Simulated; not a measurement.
# HfBr2Cl2: a spread of methods and bases

Aim: run HfBr2Cl2 under a spread of inputs, and see what each costs and gives.

Computed with an electronic-structure code, Gaussian basis. Level: the settings change from run to run.

### 1 The geometry

The structure was relaxed beforehand with PBE0-D4 in a triple-zeta def2 set. Hf takes a core potential in def2 sets; no spin-orbit term is included.

SMILES `[Cl][Hf]([Cl])([Br])[Br]`, 5 atoms, charge 0, spin multiplicity 1.

Atoms are counted from 1 here; the program's logs count them from 0.

Bond lengths: Cl1–Hf2 2.315 Å, Hf2–Cl3 2.315 Å, Hf2–Br4 2.472 Å, Hf2–Br5 2.472 Å. Angles: Cl1–Hf2–Cl3 109.2°, Cl1–Hf2–Br4 109.5°, Cl1–Hf2–Br5 109.5°, Cl3–Hf2–Br4 109.5°, Cl3–Hf2–Br5 109.5°, Br4–Hf2–Br5 109.8°.

### 2 B97/def2-mTZVP

Set apart from the defaults: multiplicity 3.

in.yaml reads:

```yaml
crystal:
  periodic: [false, false, false]
  atoms:
    - {symbol: Cl, position_ang: [-0.594993, -0.329480, 2.223266]}
    - {symbol: Hf, position_ang: [0.025972, -0.032432, 0.013395]}
    - {symbol: Cl, position_ang: [1.978056, -1.208126, -0.392162]}
    - {symbol: Br, position_ang: [-1.765819, -0.874861, -1.466346]}
    - {symbol: Br, position_ang: [0.406684, 2.371200, -0.419553]}
basis:
  gaussian: {orbitals: def2-mTZVP}
magnetization: {spin_polarized: true, initial_magnetization: 2}
hamiltonian: {xc: {name: B97}}
output: {forces: true}
```

Started as:

```bash
dft run in.yaml --threads 4 --pin off --events-out ev --progress --plain --max-ram 11315MiB
```

Output:

```text
Functional definition: B97
  name "B97"
  cite "Becke, J. Chem. Phys. 107, 8554 (1997) doi:10.1063/1.475007"
  parameter cx = 0.1943
  parameter cx0 = 0.8094
  parameter cx1 = 0.5073
  parameter cx2 = 0.7481
  parameter css0 = 0.1737
  parameter css1 = 2.3487
  parameter css2 = -2.4868
  parameter cos0 = 0.9454
  parameter cos1 = 0.7471
  parameter cos2 = -4.5961
  exchange = spin_sum(e_x_unif_s*poly(b97_u_x, cx0, cx1, cx2)) + cx*exact_x
  correlation = spin_sum(e_c_pw_same_spin*poly(b97_u_same, css0, css1, css2))
      + integral(e_c_pw_opposite_spin*poly(b97_u_opposite, cos0, cos1, cos2))
1411 factors; integrals over basis functions are off by at most 2.4e-4 eV
mean field evaluation 1: about -166436.9567 eV, gradient 1.5e1 eV
mean field evaluation 2: about -166430.9775 eV, gradient 3.2e1 eV
mean field evaluation 4: about -166438.2383 eV, gradient 3.1e0 eV
mean field evaluation 8: about -166438.3836 eV, gradient 6.0e-1 eV
mean field evaluation 16: about -166438.3899 eV, gradient 2.4e-2 eV
mean field evaluation 32: about -166438.3900 eV, gradient 6.6e-6 eV
mean field evaluation 64: about -166437.7901 eV, gradient 9.3e-4 eV
mean field evaluation 96: about -166438.2196 eV, gradient 1.1e0 eV
mean field evaluation 128: about -166438.0987 eV, gradient 3.6e-1 eV
mean field evaluation 160: about -166438.3900 eV, gradient 1.8e-7 eV
mean field -166438.38996240 eV, -6116.4980151256 hartree, gradient 1.8e-7 eV, S^2 2.003970; 16 other end points of the search recorded, 0 dependent functions left out
the calculation of the forces begins
reference -166438.38998825 eV, -6116.4980160756 hartree; 59, 57 occupied and 93, 95 virtual orbitals, 1411 factors
Total energy: -166438.38998825 eV, -6116.4980160756 hartree
Atom 0 at    -0.594993    -0.329480     2.223266 Å, force    -0.483385    -0.011312     1.038290 eV/Å
Atom 1 at     0.025972    -0.032432     0.013395 Å, force     0.966874    -1.069742     1.310583 eV/Å
Atom 2 at     1.978056    -1.208126    -0.392162 Å, force     0.944559    -0.498927    -0.413175 eV/Å
Atom 3 at    -1.765819    -0.874861    -1.466346 Å, force    -1.562332    -0.477514    -1.376595 eV/Å
Atom 4 at     0.406684     2.371200    -0.419553 Å, force     0.134283     2.057496    -0.559102 eV/Å
Dipole moment:    -0.220346     0.243789    -0.298675 e Å
```

It took 2.9 min on 4 threads of Arm Neoverse V1, shared host; peak memory 1.1 GiB.

Largest force 2.136 eV/Å, dipole 2.13 D, ⟨S²⟩ 2.004.

### 3 r2SCANh/x2c-TZVPPall

Set apart from the defaults: unrestricted orbitals, D3(BJ) dispersion.

in.yaml: that of step 2 with these lines changed.

```diff
@@ -9,5 +9,4 @@
 basis:
-  gaussian: {orbitals: def2-mTZVP}
-magnetization: {spin_polarized: true, initial_magnetization: 2}
-hamiltonian: {xc: {name: B97}}
-output: {forces: true}
+  gaussian: {orbitals: x2c-TZVPPall}
+magnetization: {spin_polarized: true, initial_magnetization: 0}
+hamiltonian: {xc: {name: r2SCANh}, dispersion: d3bj}
```

The command is unchanged.

Output:

```text
Warning: the engine holds no damping parameters fitted to this dispersion correction and functional, so the run takes those fitted to r2scanh beside the three-body term, which d3bj leaves out (hamiltonian.dispersion, under Limitations)
Functional definition: r2SCANh
  name "r2SCANh"
  cite "Bursch, Neugebauer, Ehlert & Grimme, J. Chem. Phys. 156, 134105 (2022) doi:10.1063/5.0086040"
  cite "Furness, Kaplan, Ning, Perdew & Sun, J. Phys. Chem. Lett. 11, 8208 (2020) doi:10.1021/acs.jpclett.0c02405"
  cite "Furness, Kaplan, Ning, Perdew & Sun, J. Phys. Chem. Lett. 11, 9248 (2020) doi:10.1021/acs.jpclett.0c03077"
  parent r2scan
  parameter a = 0.1
  parameter k0 = 0.174
  parameter k1 = 0.065
  parameter a1 = 4.9479
  exchange = (1 - a)*r2scan_x(k0 = k0, k1 = k1, a1 = a1) + a*exact_x
  correlation = r2scan_c
1970 factors; integrals over basis functions are off by at most 5.9e-4 eV
mean field evaluation 1: about -577326.1943 eV, gradient 2.3e1 eV
mean field evaluation 2: about -577324.7800 eV, gradient 3.4e1 eV
mean field evaluation 4: about -577327.4519 eV, gradient 1.8e0 eV
mean field evaluation 8: about -577327.4722 eV, gradient 1.7e-1 eV
mean field evaluation 16: about -577327.4723 eV, gradient 2.5e-5 eV
mean field -577327.47233142 eV, -21216.3932815637 hartree, gradient 2.0e-5 eV, S^2 0.000000; 0 other end points of the search recorded, 0 dependent functions left out
reference -577327.47235354 eV, -21216.3932823767 hartree; 88, 88 occupied and 189, 189 virtual orbitals, 1970 factors
Total energy: -577327.54876712 eV, -21216.3960905240 hartree
Relativity: scalar
```

Wall time 40 s (4 threads of Arm Neoverse V1, shared host); peak memory 1.9 GiB.

⟨S²⟩ 0.000.

### 4 B2GP-PLYP/def2-TZVP

Options: charge +1, multiplicity 2, the search for lower states set to full.

in.yaml: that of step 3 with these lines changed.

```diff
@@ -9,4 +9,7 @@
 basis:
-  gaussian: {orbitals: x2c-TZVPPall}
-magnetization: {spin_polarized: true, initial_magnetization: 0}
-hamiltonian: {xc: {name: r2SCANh}, dispersion: d3bj}
+  gaussian: {orbitals: def2-TZVP}
+total_charge: 1
+magnetization: {spin_polarized: true, initial_magnetization: 1}
+hamiltonian: {xc: {name: B2GP-PLYP}}
+scf: {lower_state_search: full}
+output: {forces: true}
```

The command is unchanged.

Output:

```text
Functional definition: B2GP-PLYP
  name "B2GP-PLYP"
  cite "Karton, Tarnopolsky, Lamère, Schatz & Martin, J. Phys. Chem. A 112, 12868 (2008) doi:10.1021/jp801805p"
  cite "Becke, Phys. Rev. A 38, 3098 (1988) doi:10.1103/PhysRevA.38.3098"
  cite "Lee, Yang & Parr, Phys. Rev. B 37, 785 (1988) doi:10.1103/PhysRevB.37.785"
  parameter a = 0.65
  parameter c = 0.36
  exchange = (1 - a)*b88_x + a*exact_x
  correlation = (1 - c)*lyp_c + c*(mp2_os + mp2_ss)
1438 factors; integrals over basis functions are off by at most 6.6e-4 eV
mean field evaluation 1: about -166385.6492 eV, gradient 2.1e1 eV
mean field evaluation 2: about -166385.8499 eV, gradient 2.1e1 eV
mean field evaluation 4: about -166388.3953 eV, gradient 3.1e0 eV
mean field evaluation 8: about -166388.4776 eV, gradient 4.0e-1 eV
mean field evaluation 16: about -166388.4820 eV, gradient 1.1e-2 eV
mean field evaluation 32: about -166388.4820 eV, gradient 6.1e-6 eV
mean field evaluation 64: about -166388.4571 eV, gradient 1.3e0 eV
mean field evaluation 96: about -166323.3458 eV, gradient 4.8e2 eV
mean field evaluation 128: about -166388.4798 eV, gradient 1.2e-1 eV
mean field evaluation 160: about -166388.4820 eV, gradient 1.7e-5 eV
mean field evaluation 192: about -166388.4820 eV, gradient 2.6e-5 eV
mean field evaluation 224: about -166388.4789 eV, gradient 1.9e-1 eV
mean field evaluation 256: about -166388.4820 eV, gradient 6.1e-3 eV
mean field -166388.48204949 eV, -6114.6639331548 hartree, gradient 6.0e-6 eV, S^2 0.792083; 10 other end points of the search recorded, 0 dependent functions left out
28 core orbitals not correlated: weight in the atoms' cores, before any rotation towards them, 1.000 or more for the frozen orbitals, at most 0.000 for the correlated occupied ones
reference -166388.48218688 eV, -6114.6639382040 hartree; 30, 29 occupied and 152, 153 virtual orbitals, 1438 factors
second order -37.07916731 eV of doubles, -0.00000000 eV of singles
the calculation of the forces begins
Total energy: -166401.83068711 eV, -6115.1544865396 hartree
Atom 0 at    -0.594993    -0.329480     2.223266 Å, force     0.092750     0.104763    -0.517357 eV/Å
Atom 1 at     0.025972    -0.032432     0.013395 Å, force     1.093215    -1.209524     1.481836 eV/Å
Atom 2 at     1.978056    -1.208126    -0.392162 Å, force    -0.449484     0.289925     0.033809 eV/Å
Atom 3 at    -1.765819    -0.874861    -1.466346 Å, force    -0.704583    -0.095131    -0.661206 eV/Å
Atom 4 at     0.406684     2.371200    -0.419553 Å, force    -0.031897     0.909967    -0.337081 eV/Å
Dipole moment:    -0.234367     0.259301    -0.317680 e Å
```

Wall time 2.2 min (4 threads of Arm Neoverse V1, shared host); peak memory 1.2 GiB.

Largest force 2.203 eV/Å, ⟨S²⟩ 0.792.

### 5 r2SCANh/def2-SVP

Options: high accuracy.

in.yaml: that of step 4 with these lines changed.

```diff
@@ -9,7 +9,5 @@
 basis:
-  gaussian: {orbitals: def2-TZVP}
-total_charge: 1
-magnetization: {spin_polarized: true, initial_magnetization: 1}
-hamiltonian: {xc: {name: B2GP-PLYP}}
-scf: {lower_state_search: full}
+  gaussian: {orbitals: def2-SVP}
+hamiltonian: {xc: {name: r2SCANh}}
+accuracy: high
 output: {forces: true}
```

Launched as before.

Output:

```text
Functional definition: r2SCANh
  name "r2SCANh"
  cite "Bursch, Neugebauer, Ehlert & Grimme, J. Chem. Phys. 156, 134105 (2022) doi:10.1063/5.0086040"
  cite "Furness, Kaplan, Ning, Perdew & Sun, J. Phys. Chem. Lett. 11, 8208 (2020) doi:10.1021/acs.jpclett.0c02405"
  cite "Furness, Kaplan, Ning, Perdew & Sun, J. Phys. Chem. Lett. 11, 9248 (2020) doi:10.1021/acs.jpclett.0c03077"
  parent r2scan
  parameter a = 0.1
  parameter k0 = 0.174
  parameter k1 = 0.065
  parameter a1 = 4.9479
  exchange = (1 - a)*r2scan_x(k0 = k0, k1 = k1, a1 = a1) + a*exact_x
  correlation = r2scan_c
2486 factors; integrals over basis functions are off by at most 3.2e-8 eV
mean field evaluation 1: about -166426.0096 eV, gradient 1.7e1 eV
mean field evaluation 2: about -166423.6172 eV, gradient 3.5e1 eV
mean field evaluation 4: about -166426.8060 eV, gradient 1.4e0 eV
mean field evaluation 8: about -166426.8450 eV, gradient 2.3e-2 eV
mean field evaluation 16: about -166426.8450 eV, gradient 1.9e-6 eV
mean field -166426.84495180 eV, -6116.0737438116 hartree, gradient 2.1e-8 eV, S^2 0.000000; 0 other end points of the search recorded, 0 dependent functions left out
the calculation of the forces begins
reference -166426.84495336 eV, -6116.0737438689 hartree; 58, 58 occupied and 74, 74 virtual orbitals, 2486 factors
Total energy: -166426.84495336 eV, -6116.0737438689 hartree
Atom 0 at    -0.594993    -0.329480     2.223266 Å, force    -0.073180    -0.029295     0.242719 eV/Å
Atom 1 at     0.025972    -0.032432     0.013395 Å, force    -0.089999     0.099574    -0.121992 eV/Å
Atom 2 at     1.978056    -1.208126    -0.392162 Å, force     0.215116    -0.127742    -0.050326 eV/Å
Atom 3 at    -1.765819    -0.874861    -1.466346 Å, force    -0.062357    -0.025639    -0.052734 eV/Å
Atom 4 at     0.406684     2.371200    -0.419553 Å, force     0.010420     0.083102    -0.017667 eV/Å
Dipole moment:    -0.012110     0.013398    -0.016415 e Å
```

Run time: 21 s. Hardware: 4 threads of Arm Neoverse V1, shared host; peak memory 0.87 GiB.

Largest force 0.255 eV/Å, dipole 0.12 D.

[end of part 1 of 2]
